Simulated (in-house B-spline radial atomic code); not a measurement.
# Lr⁷⁺: excited configurations

How much energy does it take to promote electrons of Lr⁷⁺ to other shells? Each configuration is solved by itself and compared with the reference.

Method: Dirac-Hartree-Fock, average of configuration, Fermi nucleus, basis-set limit. Code: in-house B-spline radial atomic code version 1.

## (1) What is computed

- element: lawrencium (Z = 103)
- charge: +7
- electrons: 96
- configuration: [Rn] 5f10
- Hamiltonian: Dirac-Coulomb
- nucleus: Fermi, rms radius 5.947 fm

Outer shells as boxes (Hund's rule):

[Rn] 5f10
```
[Rn] core
5f [↑↓][↑↓][↑↓][↑ ][↑ ][↑ ][↑ ]
```

The boxes draw the filling by Hund's rule, which heavy ions in jj coupling don't follow; these runs average over all states of the configuration.

The run's settings:

```ini
Z = 103
electrons = 96.0
configuration = [Rn] 5f10
hamiltonian = dirac
method = hf
spin_polarised = False
nucleus = fermi
rms_radius = 5.946506266393366
mass_number = 266
atomic_mass = 266.119874
speed_of_light = 137.035999084
```

The reference is known from an earlier run: -37695.044643 hartree in all. Up to eight levels, counted from the top:

```csv
orbital,occupation,energy (eV),<r> (bohr)
5p3/2,4,-437.52,0.6301
5d3/2,4,-300.50,0.6816
5d5/2,6,-282.12,0.7072
6s1/2,2,-182.36,1.126
6p1/2,2,-148.70,1.203
5f5/2,4.28571,-127.32,0.8693
5f7/2,5.71429,-124.14,0.8874
6p3/2,4,-122.71,1.387
```

## (2) Run with [Xe] 4f13 5d10 5f10 6s2 6p6 9d1

Changes to the settings of step 1:

```diff
@@ -2,3 +2,3 @@
 electrons = 96.0
-configuration = [Rn] 5f10
+configuration = [Xe] 4f13 5d10 5f10 6s2 6p6 9d1
 hamiltonian = dirac
```

From the run's result record (rounded, not every field):

```text
status: converged
iterations: 10
energy [hartree]: {"total": -37666.7960098, "kinetic": 49551.2592864, "nuclear": -99946.1524513, "coulomb": 13292.8416436, "exact_exchange": -564.744488512}
breit [hartree]: {"gaunt": 64.00457, "retardation": -6.635939, "frequency_dependence": -1.737941}
qed [hartree]: {"self_energy": 56.58955, "uehling": -17.09406, "wichmann_kroll": 1.019283}
recoil [hartree]: 0.04118768
total_with_corrections [hartree]: -37570.6093701
orbitals [hartree, bohr; first row names the columns]:
  - ["name", "occ", "eps", "<r>"]
  - ["1s1/2", 2.0, -5672.1458, 0.011431]
  - ["2s1/2", 2.0, -1120.8087, 0.047031]
  - ["2p1/2", 2.0, -1084.8057, 0.037392]
  - ["2p3/2", 4.0, -833.62736, 0.049207]
  - ["3s1/2", 2.0, -300.88165, 0.12325]
  - ["3p1/2", 2.0, -284.29333, 0.11499]
  - ["3p3/2", 4.0, -224.22121, 0.13598]
  - ["3d3/2", 4.0, -198.76345, 0.11663]
  - ["3d5/2", 6.0, -187.58298, 0.1226]
  - ["4s1/2", 2.0, -87.536415, 0.26484]
  - ["4p1/2", 2.0, -79.724535, 0.26145]
  - ["4p3/2", 4.0, -62.904095, 0.29965]
  - ["4d3/2", 4.0, -50.694042, 0.29254]
  - ["4d5/2", 6.0, -47.739014, 0.30341]
  - ["5s1/2", 2.0, -24.971009, 0.53412]
  - ["5p1/2", 2.0, -21.578609, 0.54781]
  - ["5p3/2", 4.0, -17.04271, 0.62363]
  - ["4f5/2", 5.5714, -31.808154, 0.284]
  - ["4f7/2", 7.4286, -30.980141, 0.28908]
  - ["5d3/2", 4.0, -11.957622, 0.67147]
  - ["5d5/2", 6.0, -11.257612, 0.69614]
  - ["5f5/2", 4.2857, -5.4563531, 0.83707]
  - ["5f7/2", 5.7143, -5.32852, 0.85347]
  - ["6s1/2", 2.0, -7.3297196, 1.1036]
  - ["6p1/2", 2.0, -6.0550158, 1.1742]
  - ["6p3/2", 4.0, -5.0358944, 1.3464]
  - ["9d3/2", 0.4, -0.7930447, 7.2764]
  - ["9d5/2", 0.6, -0.78245844, 7.3792]
sum_r [bohr^k]: {"-1": 970.7398, "1": 48.84731, "2": 93.87072}
energy_minus_base [hartree]: 28.2486336
energy_minus_base_with_corrections [hartree]: 28.258257
```

It took 1.7 s on 1 thread, shared host.

energy_minus_base is the energy less that of the reference run.

## (3) Configuration [Xe] 4f14 5d9 5f10 6s2 6p6 10f1

Changes to the settings of step 2:

```diff
@@ -2,3 +2,3 @@
 electrons = 96.0
-configuration = [Xe] 4f13 5d10 5f10 6s2 6p6 9d1
+configuration = [Xe] 4f14 5d9 5f10 6s2 6p6 10f1
 hamiltonian = dirac
```

Results of the run:

```text
status: converged
iterations: 10
energy [hartree]: {"total": -37685.0414956, "kinetic": 49565.040539, "nuclear": -100028.641661, "coulomb": 13345.4932332, "exact_exchange": -566.933606599}
breit [hartree]: {"gaunt": 63.99095, "retardation": -6.631754, "frequency_dependence": -1.736732}
qed [hartree]: {"self_energy": 56.58048, "uehling": -17.09238, "wichmann_kroll": 1.019182}
recoil [hartree]: 0.04118428
total_with_corrections [hartree]: -37588.8705549
orbitals [hartree, bohr; first row names the columns]:
  - ["name", "occ", "eps", "<r>"]
  - ["1s1/2", 2.0, -5671.3204, 0.011431]
  - ["2s1/2", 2.0, -1119.8937, 0.047029]
  - ["2p1/2", 2.0, -1083.9145, 0.03739]
  - ["2p3/2", 4.0, -832.70398, 0.049203]
  - ["3s1/2", 2.0, -299.849, 0.12326]
  - ["3p1/2", 2.0, -283.26985, 0.11499]
  - ["3p3/2", 4.0, -223.2029, 0.13601]
  - ["3d3/2", 4.0, -197.75312, 0.11666]
  - ["3d5/2", 6.0, -186.56997, 0.12264]
  - ["4s1/2", 2.0, -86.779117, 0.26541]
  - ["4p1/2", 2.0, -78.969039, 0.2621]
  - ["4p3/2", 4.0, -62.259313, 0.3006]
  - ["4d3/2", 4.0, -50.049599, 0.29404]
  - ["4d5/2", 6.0, -47.122078, 0.30507]
  - ["5s1/2", 2.0, -24.743323, 0.53692]
  - ["5p1/2", 2.0, -21.349237, 0.55104]
  - ["5p3/2", 4.0, -16.884852, 0.62765]
  - ["4f5/2", 6.0, -31.065501, 0.28648]
  - ["4f7/2", 8.0, -30.248536, 0.29168]
  - ["5d3/2", 3.6, -11.873341, 0.67694]
  - ["5d5/2", 5.4, -11.190497, 0.70169]
  - ["5f5/2", 4.2857, -5.4213324, 0.84919]
  - ["5f7/2", 5.7143, -5.2980954, 0.86562]
  - ["6s1/2", 2.0, -7.3587451, 1.1081]
  - ["6p1/2", 2.0, -6.0890787, 1.1793]
  - ["6p3/2", 4.0, -5.0765748, 1.3511]
  - ["10f5/2", 0.42857, -0.47403725, 11.954]
  - ["10f7/2", 0.57143, -0.47257881, 11.995]
sum_r [bohr^k]: {"-1": 971.5407, "1": 53.38286, "2": 194.7753}
energy_minus_base [hartree]: 10.0031478
energy_minus_base_with_corrections [hartree]: 9.99707213
```

It took 1.8 s on 1 thread, shared host.

## (4) Run with [Xe] 4f13 5d10 5f10 6s2 6p6 7s1

Changes to the settings of step 3:

```diff
@@ -2,3 +2,3 @@
 electrons = 96.0
-configuration = [Xe] 4f14 5d9 5f10 6s2 6p6 10f1
+configuration = [Xe] 4f13 5d10 5f10 6s2 6p6 7s1
 hamiltonian = dirac
```

Results of the run:

```text
status: converged
iterations: 10
energy [hartree]: {"total": -37668.8166163, "kinetic": 49554.3024075, "nuclear": -99980.2178306, "coulomb": 13321.9321693, "exact_exchange": -564.833362462}
breit [hartree]: {"gaunt": 64.00694, "retardation": -6.636175, "frequency_dependence": -1.737766}
qed [hartree]: {"self_energy": 56.59352, "uehling": -17.09539, "wichmann_kroll": 1.019356}
recoil [hartree]: 0.04118734
total_with_corrections [hartree]: -37572.6249387
orbitals [hartree, bohr; first row names the columns]:
  - ["name", "occ", "eps", "<r>"]
  - ["1s1/2", 2.0, -5671.8281, 0.011431]
  - ["2s1/2", 2.0, -1120.497, 0.047031]
  - ["2p1/2", 2.0, -1084.492, 0.037392]
  - ["2p3/2", 4.0, -833.31465, 0.049207]
  - ["3s1/2", 2.0, -300.57279, 0.12325]
  - ["3p1/2", 2.0, -283.98301, 0.11499]
  - ["3p3/2", 4.0, -223.9111, 0.13598]
  - ["3d3/2", 4.0, -198.45297, 0.11663]
  - ["3d5/2", 6.0, -187.27257, 0.1226]
  - ["4s1/2", 2.0, -87.229481, 0.26483]
  - ["4p1/2", 2.0, -79.415865, 0.26146]
  - ["4p3/2", 4.0, -62.595781, 0.29966]
  - ["4d3/2", 4.0, -50.385384, 0.29255]
  - ["4d5/2", 6.0, -47.430439, 0.30341]
  - ["5s1/2", 2.0, -24.668594, 0.53408]
  - ["5p1/2", 2.0, -21.273456, 0.54787]
  - ["5p3/2", 4.0, -16.73888, 0.62381]
  - ["4f5/2", 5.5714, -31.499356, 0.28401]
  - ["4f7/2", 7.4286, -30.671353, 0.28909]
  - ["5d3/2", 4.0, -11.654232, 0.6717]
  - ["5d5/2", 6.0, -10.954674, 0.69641]
  - ["5f5/2", 4.2857, -5.1562659, 0.83846]
  - ["5f7/2", 5.7143, -5.028726, 0.85502]
  - ["6s1/2", 2.0, -7.0455522, 1.1044]
  - ["6p1/2", 2.0, -5.766917, 1.1779]
  - ["6p3/2", 4.0, -4.7571864, 1.3562]
  - ["7s1/2", 1.0, -2.8110232, 2.222]
sum_r [bohr^k]: {"-1": 971.0706, "1": 43.79796, "2": 39.49123}
energy_minus_base [hartree]: 26.2280271
energy_minus_base_with_corrections [hartree]: 26.2426883
```

Wall time 1.4 s (1 thread, shared host).

Radial density 4πr²n(r) and radial functions P(r) = rR(r):

```csv
r (bohr),4πr²n,4f7/2,5f7/2,7s1/2
0.00148,66.63,0.0000,0.0000,0.0654
0.00232,102.0,0.0000,0.0000,0.0777
0.00364,141.4,0.0000,0.0000,0.0845
0.00572,169.2,0.0001,0.0000,0.0771
0.00897,167.4,0.0004,0.0002,0.0438
0.0141,148.7,0.0022,0.0010,-0.0224
0.0221,167.4,0.0108,0.0047,-0.1000
0.0347,205.1,0.0476,0.0209,-0.1143
0.0545,173.3,0.1817,0.0790,0.0164
0.0856,194.3,0.5595,0.2390,0.1699
0.134,167.5,1.2694,0.5140,0.0065
0.211,145.3,1.9240,0.6403,-0.2348
0.331,103.6,1.6723,0.1039,0.1513
0.520,57.81,0.6900,-0.8847,0.2104
0.816,37.49,0.1041,-1.1731,-0.4522
1.28,13.62,0.0035,-0.6340,-0.0022
2.01,2.214,-0.0002,-0.1450,0.8262
3.16,0.2100,0.0000,-0.0096,0.4426
4.95,0.001428,0.0000,-0.0001,0.0377
7.78,5.828e-08,0.0000,0.0000,0.0002
```

Clear maxima of the radial density (full grid of the record): 0.0072, 0.035, 0.11, 0.26 bohr.

## (5) [Xe] 4f14 5d10 5f10 6s2 6p5 7g1

Changes to the settings of step 4:

```diff
@@ -2,3 +2,3 @@
 electrons = 96.0
-configuration = [Xe] 4f13 5d10 5f10 6s2 6p6 7s1
+configuration = [Xe] 4f14 5d10 5f10 6s2 6p5 7g1
 hamiltonian = dirac
```

Results of the run:

```text
status: converged
iterations: 10
energy [hartree]: {"total": -37690.9332213, "kinetic": 49569.0156723, "nuclear": -100075.015526, "coulomb": 13383.3052463, "exact_exchange": -568.238614224}
breit [hartree]: {"gaunt": 63.9913, "retardation": -6.632091, "frequency_dependence": -1.735891}
qed [hartree]: {"self_energy": 56.57594, "uehling": -17.09128, "wichmann_kroll": 1.019111}
recoil [hartree]: 0.04117219
total_with_corrections [hartree]: -37594.7649613
orbitals [hartree, bohr; first row names the columns]:
  - ["name", "occ", "eps", "<r>"]
  - ["1s1/2", 2.0, -5670.8507, 0.011431]
  - ["2s1/2", 2.0, -1119.4058, 0.047029]
  - ["2p1/2", 2.0, -1083.4269, 0.03739]
  - ["2p3/2", 4.0, -832.21658, 0.049204]
  - ["3s1/2", 2.0, -299.38647, 0.12326]
  - ["3p1/2", 2.0, -282.80405, 0.115]
  - ["3p3/2", 4.0, -222.74278, 0.13601]
  - ["3d3/2", 4.0, -197.29053, 0.11666]
  - ["3d5/2", 6.0, -186.10886, 0.12264]
  - ["4s1/2", 2.0, -86.340214, 0.26544]
  - ["4p1/2", 2.0, -78.530736, 0.26213]
  - ["4p3/2", 4.0, -61.824189, 0.30067]
  - ["4d3/2", 4.0, -49.622057, 0.29381]
  - ["4d5/2", 6.0, -46.695598, 0.30481]
  - ["5s1/2", 2.0, -24.37963, 0.53818]
  - ["5p1/2", 2.0, -21.006493, 0.55307]
  - ["5p3/2", 4.0, -16.574305, 0.63071]
  - ["4f5/2", 6.0, -30.63141, 0.28663]
  - ["4f7/2", 8.0, -29.814874, 0.29184]
  - ["5d3/2", 4.0, -11.53908, 0.68047]
  - ["5d5/2", 6.0, -10.863801, 0.70595]
  - ["5f5/2", 4.2857, -5.1610753, 0.86181]
  - ["5f7/2", 5.7143, -5.0441238, 0.87911]
  - ["6s1/2", 2.0, -7.1033107, 1.1164]
  - ["6p1/2", 1.6667, -5.8924609, 1.191]
  - ["6p3/2", 3.3333, -4.9170846, 1.3658]
  - ["7g7/2", 0.44444, -0.68911185, 7.2491]
  - ["7g9/2", 0.55556, -0.68981113, 7.2423]
sum_r [bohr^k]: {"-1": 971.9909, "1": 48.32371, "2": 93.99945}
energy_minus_base [hartree]: 4.11142206
energy_minus_base_with_corrections [hartree]: 4.10266574
```

Run time: 1.7 s. Hardware: 1 thread, shared host.

## (6) Run with [Xe] 4f13 5d10 5f10 6s2 6p6 7g1

Changes to the settings of step 5:

```diff
@@ -2,3 +2,3 @@
 electrons = 96.0
-configuration = [Xe] 4f14 5d10 5f10 6s2 6p5 7g1
+configuration = [Xe] 4f13 5d10 5f10 6s2 6p6 7g1
 hamiltonian = dirac
```

Results of the run:

```text
status: converged
iterations: 10
energy [hartree]: {"total": -37666.7024709, "kinetic": 49551.1491105, "nuclear": -99947.9396577, "coulomb": 13294.832395, "exact_exchange": -564.744318681}
breit [hartree]: {"gaunt": 64.00408, "retardation": -6.635859, "frequency_dependence": -1.737934}
qed [hartree]: {"self_energy": 56.58954, "uehling": -17.09407, "wichmann_kroll": 1.019284}
recoil [hartree]: 0.04118738
total_with_corrections [hartree]: -37570.516242
orbitals [hartree, bohr; first row names the columns]:
  - ["name", "occ", "eps", "<r>"]
  - ["1s1/2", 2.0, -5672.1285, 0.011431]
  - ["2s1/2", 2.0, -1120.7909, 0.047031]
  - ["2p1/2", 2.0, -1084.7881, 0.037392]
  - ["2p3/2", 4.0, -833.60957, 0.049207]
  - ["3s1/2", 2.0, -300.86268, 0.12325]
  - ["3p1/2", 2.0, -284.27449, 0.11499]
  - ["3p3/2", 4.0, -224.20206, 0.13598]
  - ["3d3/2", 4.0, -198.74457, 0.11663]
  - ["3d5/2", 6.0, -187.56401, 0.1226]
  - ["4s1/2", 2.0, -87.515768, 0.26484]
  - ["4p1/2", 2.0, -79.703921, 0.26145]
  - ["4p3/2", 4.0, -62.883131, 0.29965]
  - ["4d3/2", 4.0, -50.673131, 0.29254]
  - ["4d5/2", 6.0, -47.717999, 0.3034]
  - ["5s1/2", 2.0, -24.94804, 0.53411]
  - ["5p1/2", 2.0, -21.555591, 0.5478]
  - ["5p3/2", 4.0, -17.019406, 0.62363]
  - ["4f5/2", 5.5714, -31.787435, 0.28399]
  - ["4f7/2", 7.4286, -30.959372, 0.28907]
  - ["5d3/2", 4.0, -11.934317, 0.67147]
  - ["5d5/2", 6.0, -11.234245, 0.69615]
  - ["5f5/2", 4.2857, -5.4336126, 0.83725]
  - ["5f7/2", 5.7143, -5.3058015, 0.85368]
  - ["6s1/2", 2.0, -7.3061141, 1.1038]
  - ["6p1/2", 2.0, -6.0318912, 1.1747]
  - ["6p3/2", 4.0, -5.0139566, 1.3474]
  - ["7g7/2", 0.44444, -0.69287177, 7.1738]
  - ["7g9/2", 0.55556, -0.69357312, 7.1682]
sum_r [bohr^k]: {"-1": 970.7572, "1": 48.68723, "2": 93.63136}
energy_minus_base [hartree]: 28.3421725
energy_minus_base_with_corrections [hartree]: 28.351385
```

Wall time 1.7 s (1 thread, shared host).

## (7) Run with [Rn] 5f9 7g1

Changes to the settings of step 6:

```diff
@@ -2,3 +2,3 @@
 electrons = 96.0
-configuration = [Xe] 4f13 5d10 5f10 6s2 6p6 7g1
+configuration = [Rn] 5f9 7g1
 hamiltonian = dirac
```

Results of the run:

```text
status: converged
iterations: 10
energy [hartree]: {"total": -37691.2269654, "kinetic": 49571.5232468, "nuclear": -100060.130263, "coulomb": 13365.4351045, "exact_exchange": -568.055053726}
breit [hartree]: {"gaunt": 64.00759, "retardation": -6.634411, "frequency_dependence": -1.736748}
qed [hartree]: {"self_energy": 56.5797, "uehling": -17.09192, "wichmann_kroll": 1.019155}
recoil [hartree]: 0.04117598
total_with_corrections [hartree]: -37595.042422
orbitals [hartree, bohr; first row names the columns]:
  - ["name", "occ", "eps", "<r>"]
  - ["1s1/2", 2.0, -5671.0088, 0.011431]
  - ["2s1/2", 2.0, -1119.6, 0.04703]
  - ["2p1/2", 2.0, -1083.6145, 0.03739]
  - ["2p3/2", 4.0, -832.41352, 0.049205]
  - ["3s1/2", 2.0, -299.611, 0.12326]
  - ["3p1/2", 2.0, -283.02731, 0.115]
  - ["3p3/2", 4.0, -222.96761, 0.13601]
  - ["3d3/2", 4.0, -197.51073, 0.11666]
  - ["3d5/2", 6.0, -186.33037, 0.12264]
  - ["4s1/2", 2.0, -86.560967, 0.26542]
  - ["4p1/2", 2.0, -78.752033, 0.2621]
  - ["4p3/2", 4.0, -62.042479, 0.30063]
  - ["4d3/2", 4.0, -49.837821, 0.29378]
  - ["4d5/2", 6.0, -46.910802, 0.30477]
  - ["5s1/2", 2.0, -24.582358, 0.53755]
  - ["5p1/2", 2.0, -21.203823, 0.5518]
  - ["5p3/2", 4.0, -16.755278, 0.62854]
  - ["4f5/2", 6.0, -30.845078, 0.28659]
  - ["4f7/2", 8.0, -30.028353, 0.29179]
  - ["5d3/2", 4.0, -11.69463, 0.67859]
  - ["5d5/2", 6.0, -11.013453, 0.70361]
  - ["6s1/2", 2.0, -7.2502078, 1.1111]
  - ["6p1/2", 2.0, -5.98491, 1.183]
  - ["6p3/2", 4.0, -4.9811072, 1.3559]
  - ["5f5/2", 3.8571, -5.3050271, 0.85305]
  - ["5f7/2", 5.1429, -5.1843003, 0.86967]
  - ["7g7/2", 0.44444, -0.69246738, 7.1881]
  - ["7g9/2", 0.55556, -0.69316201, 7.1824]
sum_r [bohr^k]: {"-1": 971.8464, "1": 48.51539, "2": 93.73508}
energy_minus_base [hartree]: 3.81767802
energy_minus_base_with_corrections [hartree]: 3.82520502
```

It took 1.7 s on 1 thread, shared host.

## (8) The excitation energies

| net move | configuration | energy above the reference (eV) | with Breit, QED, recoil (eV) | largest <r> (bohr) |
| --- | --- | --- | --- | --- |
| 5f → 7g | [Rn] 5f9 7g1 | 103.88 | 104.09 | 7.19 |
| 6p → 7g | [Xe] 4f14 5d10 5f10 6s2 6p5 7g1 | 111.88 | 111.64 | 7.25 |
| 5d → 10f | [Xe] 4f14 5d9 5f10 6s2 6p6 10f1 | 272.20 | 272.03 | 12.0 |
| 4f → 7s | [Xe] 4f13 5d10 5f10 6s2 6p6 7s1 | 713.70 | 714.10 | 2.22 |
| 4f → 9d | [Xe] 4f13 5d10 5f10 6s2 6p6 9d1 | 768.68 | 768.95 | 7.38 |
| 4f → 7g | [Xe] 4f13 5d10 5f10 6s2 6p6 7g1 | 771.23 | 771.48 | 7.17 |

Quantum defects of the promoted electron, δ = n − ζ/√(−2ε) with ζ = 8 and ε its orbital energy in hartree:

| promotion | δ |
| --- | --- |
| 5f → 7g | 0.204 |
| 6p → 7g | 0.187 |
| 5d → 10f | 1.777 |
| 4f → 7s | 3.626 |
| 4f → 9d | 2.622 |
| 4f → 7g | 0.206 |

The energies run from 103.88 eV (5f → 7g) to 771.23 eV (4f → 7g). 4 of them lie more than 2 % above the ionisation threshold that Koopmans' theorem gives (122.71 eV), where such states can decay by emitting an electron. Of those tabulated, the defect is largest for 7s (3.63) and least for 7g (0.19): low angular momentum penetrates the core, high angular momentum stays outside it. Two partly filled shells share a symmetry and can mix in the average, which may lower the energy, for: 5d → 10f; 4f → 7s; 4f → 9d; 4f → 7g. These are averages over configurations, without correlation, not spectroscopic levels.
